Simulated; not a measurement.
# GeH₄O (singlet): one geometry, many settings at distance Ge1–O2 = 2.411 Å

Aim: run GeH₄O (singlet) at one geometry under a spread of methods and options, and see what each costs and gives.

Computed with an electronic-structure code, Gaussian basis. Level: the settings change from run to run.

22 further runs of the same task are left out: 1 for a known fault of the program, 2 for a mislabelled method, 13 that didn't finish, 6 set aside as unsound or not needed.

## Step 1: The system

The geometry derives from a PBE0/def2-TZVP stationary point (not a proven minimum). One bond is set to the value named and the two fragments are kept rigid. No spin-orbit coupling is included. The filled d shell of Ge may be among the frozen orbitals whatever the setting's name suggests; the logs give the count.

6 atoms, charge 0, spin multiplicity 1.

Atoms are counted from 1 here; the program's logs count them from 0.

Bond lengths: Ge1–H3 1.541 Å, Ge1–H4 1.531 Å, Ge1–H5 1.541 Å, O2–H6 0.959 Å. Angles: H3–Ge1–H4 111.4°, H3–Ge1–H5 109.7°, H4–Ge1–H5 111.4°.

As a file:

```mol
GeH4O
  3D, bonds by distance, orders not assigned

  6  4  0  0  0  0  0  0  0  0999 V2000
    0.0000   -0.0192    0.4306 Ge  0  0
    0.0000    0.1390   -1.9752 O   0  0
    1.2597   -0.7677    0.9080 H   0  0
    0.0000    1.4361    0.9055 H   0  0
   -1.2597   -0.7677    0.9080 H   0  0
    0.0000   -0.7201   -2.4019 H   0  0
  1  3  8  0
  1  4  8  0
  1  5  8  0
  2  6  8  0
M  END
```

## Step 2: CCSD on RHF/6-31G

in.yaml

```yaml
crystal:
  periodic: [false, false, false]
  atoms:
    - {symbol: Ge, position_ang: [0.000000, -0.019238, 0.430612]}
    - {symbol: O, position_ang: [0.000000, 0.138966, -1.975192]}
    - {symbol: H, position_ang: [1.259685, -0.767705, 0.908035]}
    - {symbol: H, position_ang: [0.000000, 1.436121, 0.905486]}
    - {symbol: H, position_ang: [-1.259685, -0.767705, 0.908035]}
    - {symbol: H, position_ang: [0.000000, -0.720149, -2.401899]}
basis:
  gaussian: {orbitals: 6-31G}
magnetization: {spin_polarized: false}
hamiltonian: {pseudopotentials: {relativity: scalar}}
correlation: {method: ccsd, electrons: outside_noble_gas, diis_vectors: 4}
accuracy: high
```

Run with:

```
dft run in.yaml --threads 1 --pin off --events-out ev --progress --plain --max-ram 2393MiB
```

Standard output, cut to the lines that bear on the results:

```text
Functional definition: HF
  name "HF"
  cite "Fock, Z. Phys. 61, 126 (1930) doi:10.1007/BF01340294"
  parent pbe
[...]
864 factors; integrals over basis functions are off by at most 4.4e-9 eV
[...]
mean field -59035.46710782 eV, -2169.5134005357 hartree, gradient 3.3e-8 eV, S^2 0.000000; 1 other end points of the search recorded, 0 dependent functions left out; unrestricted orbitals would lower it
15 core orbitals not correlated: weight in the atoms' cores, before any rotation towards them, 0.999 or more for the frozen orbitals, at most 0.001 for the correlated occupied ones
reference -59035.46710782 eV, -2169.5134005357 hartree; 7, 7 occupied and 24, 24 virtual orbitals, 864 factors
second order -5.50401984 eV of doubles, -0.00000000 eV of singles
cycle   1  -5.63336008 eV  change   -1.3e-1 eV  update   1.0e-1
[...]
cycle  23  -6.07285256 eV  change  -7.0e-10 eV  update   1.4e-9
Total energy: -59041.53996039 eV, -2169.7365737511 hartree
Relativity: scalar
```

It took 2.1 s on 1 thread of Arm Neoverse V1, shared host.

From the report: correlation -6.0729 eV; T1 0.023; largest double amplitude 0.14.

## Step 3: CASCI(8,5)/STO-3G

Changes to in.yaml since step 2:

```diff
@@ -10,6 +10,3 @@
 basis:
-  gaussian: {orbitals: 6-31G}
-magnetization: {spin_polarized: false}
-hamiltonian: {pseudopotentials: {relativity: scalar}}
-correlation: {method: ccsd, electrons: outside_noble_gas, diis_vectors: 4}
-accuracy: high
+  gaussian: {orbitals: STO-3G}
+correlation: {active_space: {window: {electrons: 8, orbitals: 5}, fixed_orbitals: true}}
```

Same command.

Standard output:

```text
Functional definition: HF
  name "HF"
  cite "Fock, Z. Phys. 61, 126 (1930) doi:10.1007/BF01340294"
  parent pbe
  exchange = exact_x
  correlation = 0
302 factors; integrals over basis functions are off by at most 2.7e-5 eV
mean field evaluation 1: about -57896.1965 eV, gradient 2.7e1 eV
mean field evaluation 2: about -57896.2149 eV, gradient 2.7e1 eV
mean field evaluation 4: about -57900.2710 eV, gradient 1.4e0 eV
mean field evaluation 8: about -57900.2785 eV, gradient 2.0e-5 eV
mean field -57900.27850907 eV, -2127.7959889901 hartree, gradient 1.6e-6 eV, S^2 0.000000; 0 other end points of the search recorded, 0 dependent functions left out
reference -57900.27850907 eV, -2127.7959889901 hartree; 22, 22 occupied and 5, 5 virtual orbitals, 302 factors
state -57901.79664105 eV, -2127.8517793111 hartree
Total energy: -57901.79664105 eV, -2127.8517793111 hartree
```

It took 0.15 s on 1 thread of Arm Neoverse V1, shared host.

From the report: 13 determinants; active occupations 2.00, 2.00, 2.00, 1.80, 0.20.

## Step 4: HF/cc-pVDZ

Changes to in.yaml since step 3:

```diff
@@ -10,3 +10,5 @@
 basis:
-  gaussian: {orbitals: STO-3G}
-correlation: {active_space: {window: {electrons: 8, orbitals: 5}, fixed_orbitals: true}}
+  gaussian: {orbitals: cc-pVDZ}
+magnetization: {spin_polarized: false}
+hamiltonian: {xc: hf}
+output: {forces: true, orbitals: {seedname: orbitals}}
```

Launched as before.

Standard output, cut to the lines that bear on the results:

```text
Functional definition: HF
  name "HF"
  cite "Fock, Z. Phys. 61, 126 (1930) doi:10.1007/BF01340294"
  parent pbe
[...]
627 factors; integrals over basis functions are off by at most 1.5e-3 eV
[...]
mean field -58571.08451390 eV, -2152.4476549787 hartree, gradient 1.2e-5 eV, S^2 0.000000; 0 other end points of the search recorded, 0 dependent functions left out
[...]
reference -58571.08451390 eV, -2152.4476549787 hartree; 22, 22 occupied and 39, 39 virtual orbitals, 627 factors
Total energy: -58571.08451390 eV, -2152.4476549787 hartree
Atom 0 at     0.000000    -0.019238     0.430612 Å, force    -0.000000    -0.055192    -3.528267 eV/Å
Atom 1 at     0.000000     0.138966    -1.975192 Å, force     0.000000    -0.378595     3.984740 eV/Å
Atom 2 at     1.259685    -0.767705     0.908035 Å, force    -0.126732     0.111796    -0.394347 eV/Å
Atom 3 at     0.000000     1.436121     0.905486 Å, force     0.000000    -0.067811    -0.366346 eV/Å
Atom 4 at    -1.259685    -0.767705     0.908035 Å, force     0.126732     0.111796    -0.394347 eV/Å
Atom 5 at     0.000000    -0.720149    -2.401899 Å, force    -0.000000     0.278006     0.698567 eV/Å
Dipole moment:     0.000000    -0.312988     0.683531 e Å
```

Run time: 1.1 s. Hardware: 1 thread of Arm Neoverse V1, shared host.

## Step 5: MP2 on RHF/cc-pVDZ

Changes to in.yaml since step 4:

```diff
@@ -12,3 +12,2 @@
 magnetization: {spin_polarized: false}
-hamiltonian: {xc: hf}
-output: {forces: true, orbitals: {seedname: orbitals}}
+correlation: {method: mp2, electrons: outside_noble_gas}
```

Launched as before.

Standard output:

```text
Functional definition: HF
  name "HF"
  cite "Fock, Z. Phys. 61, 126 (1930) doi:10.1007/BF01340294"
  parent pbe
  exchange = exact_x
  correlation = 0
627 factors; integrals over basis functions are off by at most 1.5e-3 eV
mean field evaluation 1: about -58567.2310 eV, gradient 4.1e1 eV
mean field evaluation 2: about -58567.2328 eV, gradient 4.1e1 eV
mean field evaluation 4: about -58571.0433 eV, gradient 2.5e0 eV
mean field evaluation 8: about -58571.0844 eV, gradient 8.8e-2 eV
mean field -58571.08451390 eV, -2152.4476549787 hartree, gradient 2.7e-6 eV, S^2 0.000000; 0 other end points of the search recorded, 0 dependent functions left out; unrestricted orbitals would lower it
mean field evaluation 16: about -58571.2050 eV, gradient 3.3e-1 eV
15 core orbitals not correlated: weight in the atoms' cores, before any rotation towards them, 1.000 or more for the frozen orbitals, at most 0.000 for the correlated occupied ones
reference -58571.08451390 eV, -2152.4476549787 hartree; 7, 7 occupied and 39, 39 virtual orbitals, 627 factors
second order -8.38450394 eV of doubles, -0.00000000 eV of singles
Total energy: -58579.46901784 eV, -2152.7557798154 hartree
```

Wall time 0.87 s (1 thread of Arm Neoverse V1, shared host).

## Step 6: All runs side by side

Where basis and cores are those of an earlier RCCSDT(Q)/cc-pVDZ run (-58580.5485 eV), and the state is the same kind, the miss against it is given.

```
                             level         correlated  functions  energy (eV)  from RCCSDT(Q) (meV)    time
CCSD on RHF/6-31G (relativity set)  outside noble gas         46  -59041.5400                         2.1 s
                 CASCI(8,5)/STO-3G                            27  -57901.7966                        0.15 s
                        HF/cc-pVDZ                            61  -58571.0845                9464.0   1.1 s
                MP2 on RHF/cc-pVDZ  outside noble gas         61  -58579.4690                1079.5  0.87 s
```

## Step 7: Outcome

| quantity | value |
| --- | --- |
| runs | 4 |
| quickest | CASCI(8,5)/STO-3G, 0.15 s |
| slowest | CCSD on RHF/6-31G (relativity set), 2.1 s |

In words: Total energies in different bases, with other cores or another treatment of relativity can't be set against each other. CCSD on RHF/6-31G (relativity set) took 14 times as long as CASCI(8,5)/STO-3G; the jobs differ in more than the method. Hartree-Fock, CASSCF and CASCI lack dynamic correlation by design.
